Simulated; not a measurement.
**GaPNH (singlet): correlated methods under varied settings at a displaced geometry (v1)**

Aim: run GaPNH (singlet) at one geometry under a spread of methods and options, and see what each costs and gives.

Program: an electronic-structure code, Gaussian basis. Level of theory: the settings change from run to run. These are calculated values, not measurements.

30 further runs of the same task are left out: 2 for a known fault of the program, 15 that didn't finish, 13 set aside as unsound or not needed. Runs told in other sessions of the task aren't counted.

## Step 1: What is computed

The geometry is a PBE0/def2-TZVP stationary point (not a proven minimum) with its atoms shifted at random (size 0.040 Å). No spin-orbit coupling is included. The filled d shell of Ga may be among the frozen orbitals whatever the setting's name suggests.

4 atoms, charge 0, spin multiplicity 1.

Atoms are counted from 1 here; the program's logs count them from 0.

Bond lengths: N1–Ga2 1.771 Å, Ga2–P3 2.215 Å, P3–H4 1.369 Å. Angles: N1–Ga2–P3 178.6°, Ga2–P3–H4 89.0°.

## Step 2: CCSD(T) on RHF/STO-3G

in.yaml reads:

```yaml
crystal:
  periodic: [false, false, false]
  atoms:
    - {symbol: N, position_ang: [0.002337, -0.304819, 2.432908]}
    - {symbol: Ga, position_ang: [0.001504, -0.339560, 0.662376]}
    - {symbol: P, position_ang: [0.049468, -0.360441, -1.551960]}
    - {symbol: H, position_ang: [-0.053309, 1.004820, -1.543325]}
basis:
  gaussian: {orbitals: STO-3G}
magnetization: {spin_polarized: false}
correlation: {method: ccsd_t, electrons: outside_noble_gas}
```

Started as:

```console
> dft run in.yaml --threads 1 --pin off --events-out ev --progress --plain --max-ram 2393MiB
```

Log:

```text
Functional definition: HF
  name "HF"
  cite "Fock, Z. Phys. 61, 126 (1930) doi:10.1007/BF01340294"
  parent pbe
  exchange = exact_x
  correlation = 0
353 factors; integrals over basis functions are off by at most 3.6e-5 eV
mean field evaluation 1: about -62346.9972 eV, gradient 6.8e1 eV
mean field evaluation 2: about -62347.0314 eV, gradient 6.8e1 eV
mean field evaluation 4: about -62363.4241 eV, gradient 2.1e1 eV
mean field evaluation 8: about -62367.4668 eV, gradient 2.7e0 eV
mean field evaluation 16: about -62367.4938 eV, gradient 3.9e-5 eV
mean field evaluation 32: about -62367.4761 eV, gradient 7.9e-1 eV
mean field evaluation 64: about -62367.4979 eV, gradient 2.5e-3 eV
mean field evaluation 96: about -62365.8578 eV, gradient 1.4e-1 eV
mean field evaluation 128: about -62361.2437 eV, gradient 8.1e0 eV
mean field evaluation 160: about -62365.8580 eV, gradient 4.2e-1 eV
mean field evaluation 192: about -62358.5411 eV, gradient 1.6e1 eV
mean field -62367.49377524 eV, -2291.9631220346 hartree, gradient 2.9e-6 eV, S^2 0.000000; 6 other end points of the search recorded, 0 dependent functions left out; unrestricted orbitals would lower it
mean field evaluation 224: about -62347.0314 eV, gradient 4.8e1 eV
mean field evaluation 256: about -62369.8754 eV, gradient 5.0e0 eV
mean field evaluation 288: about -62368.4645 eV, gradient 2.1e0 eV
mean field evaluation 320: about -62370.9047 eV, gradient 2.1e0 eV
mean field evaluation 352: about -62373.6313 eV, gradient 1.6e-1 eV
mean field evaluation 384: about -62373.6116 eV, gradient 9.0e-1 eV
mean field evaluation 416: about -62363.3140 eV, gradient 1.1e1 eV
determinant -62367.49377524 eV, -2291.9631220346 hartree, with singles and doubles -62372.78638753 eV, -2292.1576219486 hartree
determinant -62365.85810272 eV, -2291.9030121779 hartree, with singles and doubles -62369.55073943 eV, -2292.0387140742 hartree
unrestricted determinant -62373.67025004 eV, -2292.1901032967 hartree, S^2 2.4825
20 core orbitals not correlated, not the lowest: weight in the atoms' cores, before any rotation towards them, 0.416 or more for the frozen orbitals, at most 0.307 for the correlated occupied ones
reference -62367.49377524 eV, -2291.9631220346 hartree; 7, 7 occupied and 6, 6 virtual orbitals, 353 factors
second order -3.60878542 eV of doubles, -0.00000000 eV of singles
cycle   1  -4.00435988 eV  change   -5.9e-1 eV  update   1.7e-1
cycle   2  -4.60231757 eV  change   -6.0e-1 eV  update   9.3e-2
cycle   3  -4.96317054 eV  change   -3.6e-1 eV  update   8.1e-2
cycle   4  -5.19179831 eV  change   -2.3e-1 eV  update   5.1e-2
cycle   5  -5.29261228 eV  change   -1.0e-1 eV  update   2.7e-2
cycle   6  -5.31609984 eV  change   -2.3e-2 eV  update   1.2e-2
cycle   7  -5.31180488 eV  change    4.3e-3 eV  update   4.7e-3
cycle   8  -5.31956899 eV  change   -7.8e-3 eV  update   2.9e-3
cycle   9  -5.32202638 eV  change   -2.5e-3 eV  update   1.5e-3
cycle  10  -5.32132496 eV  change    7.0e-4 eV  update   7.1e-4
cycle  11  -5.32150554 eV  change   -1.8e-4 eV  update   3.1e-4
cycle  12  -5.32160124 eV  change   -9.6e-5 eV  update   2.0e-4
cycle  13  -5.32149573 eV  change    1.1e-4 eV  update   1.4e-4
cycle  14  -5.32157278 eV  change   -7.7e-5 eV  update   9.7e-5
cycle  15  -5.32152962 eV  change    4.3e-5 eV  update   6.4e-5
cycle  16  -5.32155656 eV  change   -2.7e-5 eV  update   4.1e-5
cycle  17  -5.32151796 eV  change    3.9e-5 eV  update   2.2e-5
cycle  18  -5.32151356 eV  change    4.4e-6 eV  update   1.3e-5
perturbative correction -0.55993083 eV, -0.0205770786 hartree
WARN: the results are in doubt because among natural orbitals full CI differs from the method by -0.082 eV
WARN: the method's energy lies above the unrestricted determinant's, so it is not that of the lowest state
Total energy: -62373.37521963 eV, -2292.1792611293 hartree
In doubt: among natural orbitals full CI differs from the method by -0.082 eV
```

Wall time 7.5 s (1 thread of Arm Neoverse V1, shared host).

From the report: correlation -5.8814 eV; T1 0.107; largest double amplitude 0.32. Mind the lines of doubt at the end of the log.

## Step 3: HF/STO-3G

in.yaml, as its differences from that of step 2:

```diff
@@ -9,3 +9,4 @@
   gaussian: {orbitals: STO-3G}
-magnetization: {spin_polarized: false}
-correlation: {method: ccsd_t, electrons: outside_noble_gas}
+magnetization: {spin_polarized: true, initial_magnetization: 0}
+hamiltonian: {xc: hf}
+output: {orbitals: {seedname: orbitals}}
```

Same command.

Log:

```text
Functional definition: HF
  name "HF"
  cite "Fock, Z. Phys. 61, 126 (1930) doi:10.1007/BF01340294"
  parent pbe
  exchange = exact_x
  correlation = 0
353 factors; integrals over basis functions are off by at most 3.6e-5 eV
mean field evaluation 1: about -62346.9972 eV, gradient 4.8e1 eV
mean field evaluation 2: about -62347.0314 eV, gradient 4.8e1 eV
mean field evaluation 4: about -62363.4241 eV, gradient 1.5e1 eV
mean field evaluation 8: about -62367.4671 eV, gradient 1.9e0 eV
mean field evaluation 16: about -62367.4979 eV, gradient 9.3e-3 eV
mean field evaluation 32: about -62367.7778 eV, gradient 1.7e0 eV
mean field evaluation 64: about -62371.2689 eV, gradient 2.5e-5 eV
mean field evaluation 96: about -62370.6514 eV, gradient 4.5e0 eV
mean field evaluation 128: about -62372.6274 eV, gradient 6.0e-3 eV
mean field evaluation 160: about -62371.2163 eV, gradient 3.4e0 eV
mean field evaluation 192: about -62373.6702 eV, gradient 3.7e-5 eV
mean field evaluation 224: about -62373.6164 eV, gradient 1.2e-1 eV
mean field evaluation 256: about -62363.1579 eV, gradient 1.8e1 eV
mean field evaluation 288: about -62370.2010 eV, gradient 2.4e0 eV
mean field evaluation 320: about -62363.3474 eV, gradient 1.0e1 eV
mean field evaluation 352: about -62370.6720 eV, gradient 1.1e0 eV
mean field evaluation 384: about -62365.2035 eV, gradient 1.1e1 eV
mean field evaluation 416: about -62366.6678 eV, gradient 8.3e0 eV
mean field evaluation 448: about -62370.6735 eV, gradient 5.6e0 eV
mean field -62373.67025329 eV, -2292.1901034161 hartree, gradient 3.4e-6 eV, S^2 2.482493; 12 other end points of the search recorded, 0 dependent functions left out
reference -62373.67025329 eV, -2292.1901034161 hartree; 27, 27 occupied and 6, 6 virtual orbitals, 353 factors
Total energy: -62373.67025329 eV, -2292.1901034161 hartree
```

It took 8 s on 1 thread of Arm Neoverse V1, shared host.

From the report: ⟨S²⟩ of the determinant 2.482 (pure singlet: 0.00). The determinant of HF (⟨S²⟩ 2.48) is far from a pure spin state, so its energy mixes those of several spin states; that is harmless only where they are near-degenerate.

## Step 4: BCCD(T) on RHF/cc-pVDZ

in.yaml, as its differences from that of step 3:

```diff
@@ -8,5 +8,5 @@
 basis:
-  gaussian: {orbitals: STO-3G}
-magnetization: {spin_polarized: true, initial_magnetization: 0}
-hamiltonian: {xc: hf}
-output: {orbitals: {seedname: orbitals}}
+  gaussian: {orbitals: cc-pVDZ}
+magnetization: {spin_polarized: false}
+correlation: {method: bccd_t, electrons: valence, diis_vectors: 12}
+scf: {lower_state_search: full}
```

Same command.

Log:

```text
Functional definition: HF
  name "HF"
  cite "Fock, Z. Phys. 61, 126 (1930) doi:10.1007/BF01340294"
  parent pbe
  exchange = exact_x
  correlation = 0
697 factors; integrals over basis functions are off by at most 1.2e-3 eV
mean field evaluation 1: about -63079.2921 eV, gradient 6.7e1 eV
mean field evaluation 2: about -63079.3007 eV, gradient 6.7e1 eV
mean field evaluation 4: about -63093.6842 eV, gradient 1.7e1 eV
mean field evaluation 8: about -63097.4296 eV, gradient 6.7e0 eV
mean field evaluation 16: about -63097.7978 eV, gradient 1.1e-6 eV
mean field evaluation 32: about -63097.7907 eV, gradient 5.6e-1 eV
mean field evaluation 64: about -63088.6877 eV, gradient 1.2e1 eV
mean field evaluation 96: about -63097.7359 eV, gradient 3.5e0 eV
mean field evaluation 128: about -63097.3093 eV, gradient 1.8e-3 eV
mean field evaluation 160: about -63097.3093 eV, gradient 3.9e-3 eV
mean field evaluation 192: about -63095.7806 eV, gradient 2.7e0 eV
mean field evaluation 224: about -63089.5104 eV, gradient 8.1e-4 eV
mean field evaluation 256: about -63086.9287 eV, gradient 1.0e1 eV
mean field evaluation 288: about -63084.1631 eV, gradient 1.9e-2 eV
mean field evaluation 320: about -63083.0243 eV, gradient 4.3e-1 eV
mean field evaluation 352: about -63068.6910 eV, gradient 5.2e1 eV
mean field -63097.79782499 eV, -2318.8013008449 hartree, gradient 1.9e-6 eV, S^2 0.000000; 8 other end points of the search recorded, 0 dependent functions left out; unrestricted orbitals would lower it
mean field evaluation 384: about -63097.7379 eV, gradient 1.8e1 eV
mean field evaluation 416: about -63097.7858 eV, gradient 1.2e0 eV
mean field evaluation 448: about -63097.9841 eV, gradient 1.2e0 eV
mean field evaluation 480: about -63099.2878 eV, gradient 1.7e0 eV
mean field evaluation 512: about -63099.5781 eV, gradient 2.8e-4 eV
mean field evaluation 544: about -63098.5816 eV, gradient 5.1e0 eV
mean field evaluation 576: about -63099.2989 eV, gradient 2.8e0 eV
mean field evaluation 608: about -63095.4092 eV, gradient 7.4e0 eV
mean field evaluation 640: about -63096.4284 eV, gradient 7.9e0 eV
mean field evaluation 672: about -63094.8722 eV, gradient 1.8e1 eV
mean field evaluation 704: about -63099.5326 eV, gradient 2.4e-4 eV
mean field evaluation 736: about -63097.7978 eV, gradient 4.0e-6 eV
determinant -63097.79782499 eV, -2318.8013008449 hartree, with singles and doubles -63108.13114507 eV, -2319.1810433538 hartree
determinant -63097.30928284 eV, -2318.7833472522 hartree, with singles and doubles -63106.71137923 eV, -2319.1288679215 hartree
unrestricted determinant -63099.57813130 eV, -2318.8667258950 hartree, S^2 1.5485
15 core orbitals not correlated: weight in the atoms' cores, before any rotation towards them, 1.000 or more for the frozen orbitals, at most 0.000 for the correlated occupied ones
reference -63097.79782499 eV, -2318.8013008449 hartree; 12, 12 occupied and 37, 37 virtual orbitals, 697 factors
second order -8.62894001 eV of doubles, -0.00000000 eV of singles
cycle   1  -9.20378529 eV  change     1.1e0 eV  update   3.1e-1
cycle   2  -10.29260444 eV  change    -1.1e0 eV  update   1.4e-1
cycle   3  -10.25104265 eV  change    4.2e-2 eV  update   3.2e-2
cycle   4  -10.26626995 eV  change   -1.5e-2 eV  update   2.1e-2
cycle   5  -10.26367428 eV  change    2.6e-3 eV  update   2.0e-2
cycle   6  -10.26735578 eV  change   -3.7e-3 eV  update   1.4e-2
cycle   7  -10.26218918 eV  change    5.2e-3 eV  update   9.1e-3
cycle   8  -10.24806628 eV  change    1.4e-2 eV  update   5.5e-3
cycle   9  -10.24135194 eV  change    6.7e-3 eV  update   3.4e-3
cycle  10  -10.23601468 eV  change    5.3e-3 eV  update   1.3e-3
cycle  11  -10.23517178 eV  change    8.4e-4 eV  update   5.3e-4
cycle  12  -10.23530286 eV  change   -1.3e-4 eV  update   2.6e-4
cycle  13  -10.23556414 eV  change   -2.6e-4 eV  update   1.5e-4
cycle  14  -10.23581411 eV  change   -2.5e-4 eV  update   7.0e-5
cycle  15  -10.23579844 eV  change    1.6e-5 eV  update   3.7e-5
cycle  16  -10.23579265 eV  change    5.8e-6 eV  update   2.5e-5
perturbative correction -1.27364835 eV, -0.0468057135 hartree
WARN: the results are in doubt because among natural orbitals full CI differs from the method by -0.152 eV
Total energy: -63109.30726599 eV, -2319.2242650003 hartree
In doubt: among natural orbitals full CI differs from the method by -0.152 eV
```

It took 31 s on 1 thread of Arm Neoverse V1, shared host.

From the report: correlation -11.5094 eV; largest double amplitude 0.37. Mind the lines of doubt at the end of the log.

## Step 5: All runs side by side

 † marks a result that the program doubts.

| level | correlated | functions | energy (eV) | time |
| --- | --- | --- | --- | --- |
| CCSD(T) on RHF/STO-3G † | outside noble gas | 33 | -62373.3752 | 7.5 s |
| HF/STO-3G |  | 33 | -62373.6703 | 8 s |
| BCCD(T) on RHF/cc-pVDZ † | valence | 64 | -63109.3073 | 31 s |

## Step 6: What came out

```
quantity                           value
    runs                               3
quickest  CCSD(T) on RHF/STO-3G †, 7.5 s
 slowest  BCCD(T) on RHF/cc-pVDZ †, 31 s
```

Total energies in different bases, with other cores or another treatment of relativity can't be set against each other. «valence» and «outside noble gas» are the program's key words; the logs give how many orbitals each freezes, and for Ga to Kr the 3d shell needn't follow the word's plain sense. BCCD(T) on RHF/cc-pVDZ † took 4 times as long as CCSD(T) on RHF/STO-3G †; the jobs differ in more than the method.
